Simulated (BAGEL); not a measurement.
**C2H5Br (bromoethane): HF/6-31G(d) (density fitting with qzvpp-jkfit, spherical functions)**

Aim: the vertical ionisation energy of C2H5Br (bromoethane) at HF/6-31G* (density fitting with qzvpp-jkfit, spherical functions), from 2 runs. 

The results are computed with BAGEL 1.2.2.

3 further runs of the same task are left out: 2 that didn't finish, 1 set aside as unsound or not needed. Runs told in other sessions of the task aren't counted.

**The experiment to reproduce.**

From NIST CCCBDB, for the gas: dipole moment 2.03 D.

The runs below are set against these values where they give the same quantity.

## Step 1: The structure to begin with

The species is C2H5Br (8 atoms), meant as a singlet with charge 0. As SMILES, `CCBr`. The coordinates come from a PBE0-D4/def2-TZVP relaxation.

Bond lengths: C1–C2 1.506 Å, C2–Br3 1.950 Å, C1–H4 1.095 Å, C1–H5 1.091 Å, C1–H6 1.091 Å, C2–H7 1.088 Å, C2–H8 1.088 Å. Some angles: C1–C2–Br3 111.6°, C1–C2–H7 112.5°, C1–C2–H8 112.5°, Br3–C2–H7 105.3°, Br3–C2–H8 105.3°, C2–C1–H4 109.4°, C2–C1–H5 111.3°, C2–C1–H6 111.3°, H7–C2–H8 109.2°, H4–C1–H5 108.3°.

## Step 2: The energy at HF/6-31G(d) (density fitting with qzvpp-jkfit, spherical functions)

input.json

```json
{ "bagel": [

{
  "title": "molecule",
  "basis": "6-31gs.json",
  "df_basis": "qzvpp-jkfit",
  "angstrom": "true",
  "geometry": [
    { "atom": "C", "xyz": [   -0.429100,    0.590100,   -0.328800 ] },
    { "atom": "C", "xyz": [    0.243000,   -0.639200,    0.222500 ] },
    { "atom": "Br", "xyz": [    1.994500,   -0.223400,    0.972400 ] },
    { "atom": "H", "xyz": [   -1.406200,    0.316400,   -0.739300 ] },
    { "atom": "H", "xyz": [    0.162900,    1.040400,   -1.126700 ] },
    { "atom": "H", "xyz": [   -0.582800,    1.339300,    0.449000 ] },
    { "atom": "H", "xyz": [    0.428800,   -1.390300,   -0.542500 ] },
    { "atom": "H", "xyz": [   -0.318900,   -1.090600,    1.037600 ] }
  ]
},
{
  "title": "hf"
},
{
  "title": "print",
  "file": "orbitals.molden",
  "orbitals": "true"
}

]}
```

The basis set 6-31G* is read from a file made from the Basis Set Exchange's data (not shown).

Run with:

```sh
$ BAGEL_NUM_THREADS=1 BAGEL input.json > input.out
```

Log:

```text
* using 1 threads per process

  ===============================================================
  ===============================================================

  *** Geometry ***

  { "atom" : "C", "xyz" : [     -0.810881,      1.115127,     -0.621342 ] },
  { "atom" : "C", "xyz" : [      0.459203,     -1.207913,      0.420464 ] },
  { "atom" : "Br", "xyz" : [      3.769059,     -0.422165,      1.837570 ] },
  { "atom" : "H", "xyz" : [     -2.657333,      0.597909,     -1.397075 ] },
  { "atom" : "H", "xyz" : [      0.307836,      1.966071,     -2.129154 ] },
  { "atom" : "H", "xyz" : [     -1.101332,      2.530910,      0.848487 ] },
  { "atom" : "H", "xyz" : [      0.810315,     -2.627286,     -1.025176 ] },
  { "atom" : "H", "xyz" : [     -0.602634,     -2.060935,      1.960780 ] },

  Number of auxiliary basis functions:      506

  Since a DF basis is specified, we compute 2- and 3-index integrals:
    o Being stored without compression. Storage requirement is 0.020 GB

  Number of basis functions:       70
  Number of electrons      :       52

    * METHOD: MOLECULE                             0.28

  *** RHF ***

  === Nuclear Repulsion ===
   164.5908385829

      * DIIS with orbital gradients will be used.

  === RHF iteration (6-31gs.json) ===
      0      -2650.69237585          0.01146957           0.08
      1      -2650.74515307          0.00351370           0.08
      2      -2650.74988455          0.00125326           0.08
      3      -2650.75048617          0.00013864           0.08
      4      -2650.75050074          0.00004307           0.08
      5      -2650.75050278          0.00001192           0.08
      6      -2650.75050294          0.00000433           0.08
      7      -2650.75050296          0.00000112           0.07
      8      -2650.75050296          0.00000022           0.08
      9      -2650.75050296          0.00000009           0.07
     10      -2650.75050296          0.00000002           0.08
     11      -2650.75050296          0.00000001           0.07
    * SCF iteration converged.

    * Permanent dipole moment:
           (    0.871191,     0.132776,     0.387066) a.u.

    * METHOD: HF                                   1.15

    * METHOD: PRINT                                0.01

  ===============================================================
```

Run time: 1.6 s. Hardware: 1 thread of Arm Neoverse V1, shared host.

## Step 3: The doublet cation at the same level

hf.json

```json
{ "bagel" : [

{
  "title" : "molecule",
  "basis" : "6-31gs.json",
  "df_basis" : "qzvpp-jkfit",
  "angstrom" : true,
  "geometry" : [
    { "atom" : "C", "xyz" : [      -0.429100,       0.590100,      -0.328800 ] },
    { "atom" : "C", "xyz" : [       0.243000,      -0.639200,       0.222500 ] },
    { "atom" : "Br", "xyz" : [       1.994500,      -0.223400,       0.972400 ] },
    { "atom" : "H", "xyz" : [      -1.406200,       0.316400,      -0.739300 ] },
    { "atom" : "H", "xyz" : [       0.162900,       1.040400,      -1.126700 ] },
    { "atom" : "H", "xyz" : [      -0.582800,       1.339300,       0.449000 ] },
    { "atom" : "H", "xyz" : [       0.428800,      -1.390300,      -0.542500 ] },
    { "atom" : "H", "xyz" : [      -0.318900,      -1.090600,       1.037600 ] }
  ]
},

{
  "title" : "uhf",
  "charge" : 1,
  "nopen" : 1
},

{
  "title" : "print",
  "file" : "orbitals.molden",
  "orbitals" : true
}

]}
```

The basis set 6-31G* is read from a file made from the Basis Set Exchange's data (not shown).

Run with:

```sh
$ BAGEL_NUM_THREADS=1 BAGEL hf.json > hf.out
```

Log:

```text
* using 1 threads per process

  ===============================================================
  ===============================================================

  *** Geometry ***

  { "atom" : "C", "xyz" : [     -0.810881,      1.115127,     -0.621342 ] },
  { "atom" : "C", "xyz" : [      0.459203,     -1.207913,      0.420464 ] },
  { "atom" : "Br", "xyz" : [      3.769059,     -0.422165,      1.837570 ] },
  { "atom" : "H", "xyz" : [     -2.657333,      0.597909,     -1.397075 ] },
  { "atom" : "H", "xyz" : [      0.307836,      1.966071,     -2.129154 ] },
  { "atom" : "H", "xyz" : [     -1.101332,      2.530910,      0.848487 ] },
  { "atom" : "H", "xyz" : [      0.810315,     -2.627286,     -1.025176 ] },
  { "atom" : "H", "xyz" : [     -0.602634,     -2.060935,      1.960780 ] },

  Number of auxiliary basis functions:      506

  Since a DF basis is specified, we compute 2- and 3-index integrals:
    o Being stored without compression. Storage requirement is 0.020 GB

  Number of basis functions:       70
  Number of electrons      :       52

    * METHOD: MOLECULE                             0.27

  *** Open-shell HF ***

  === Nuclear Repulsion ===
   164.5908385829

      * DIIS with orbital gradients will be used.

  === UHF iteration (6-31gs.json) ===
      0      -2650.29801896          0.02341468           0.15
      1      -2650.37756781          0.00881112           0.14
      2      -2650.39452168          0.00420795           0.14
      3      -2650.39958455          0.00204478           0.14
      4      -2650.40275402          0.00076733           0.14
      5      -2650.40305469          0.00032422           0.14
      6      -2650.40312009          0.00005808           0.14
      7      -2650.40312395          0.00001816           0.14
      8      -2650.40312489          0.00000499           0.14
      9      -2650.40312531          0.00000136           0.14
     10      -2650.40312544          0.00000068           0.15
     11      -2650.40312552          0.00000042           0.15
     12      -2650.40312557          0.00000022           0.14
     13      -2650.40312558          0.00000008           0.15
     14      -2650.40312558          0.00000005           0.15
     15      -2650.40312558          0.00000003           0.14
     16      -2650.40312558          0.00000002           0.15
     17      -2650.40312558          0.00000002           0.14
     18      -2650.40312558          0.00000002           0.14
     19      -2650.40312558          0.00000002           0.14
     20      -2650.40312558          0.00000002           0.14
     21      -2650.40312558          0.00000002           0.15
     22      -2650.40312558          0.00000002           0.14
     23      -2650.40312558          0.00000002           0.14
     24      -2650.40312558          0.00000002           0.14
     25      -2650.40312558          0.00000002           0.14
     26      -2650.40312558          0.00000001           0.15
     27      -2650.40312558          0.00000001           0.14
    * SCF iteration converged.

    * S^2 (UHF) is 0.7585

    * Permanent dipole moment:
           (    0.494288,     0.309587,     0.175219) a.u.

    * METHOD: UHF                                  4.27

    * METHOD: PRINT                                0.01

  ===============================================================
```

Run time: 4.8 s. Hardware: 1 thread of Arm Neoverse V1, shared host.

## Step 4: Results

Level: HF/6-31G* (density fitting with qzvpp-jkfit, spherical functions).

| quantity | value |
| --- | --- |
| singlet C2H5Br: total energy | -2650.75050 Eh |
| singlet C2H5Br: dipole moment | 2.45 D |
| singlet C2H5Br: HOMO energy | -10.77 eV |
| singlet C2H5Br: LUMO energy | 4.27 eV |
| singlet C2H5Br: HOMO–LUMO gap | 15.04 eV |
| doublet cation: total energy | -2650.40313 Eh |
| doublet cation: ⟨S²⟩ | 0.758 |
| vertical ionisation energy (to the doublet cation) | 9.453 eV |

In words: The vertical ionisation energy comes to 9.45 eV (912 kJ/mol). −ε(HOMO) before ionisation, 10.77 eV, is 1.32 eV above this ionisation energy. At HF/6-31G*: The measured dipole moment is 2.03 D (NIST CCCBDB); the computed value is 0.42 D (21 %) too high.
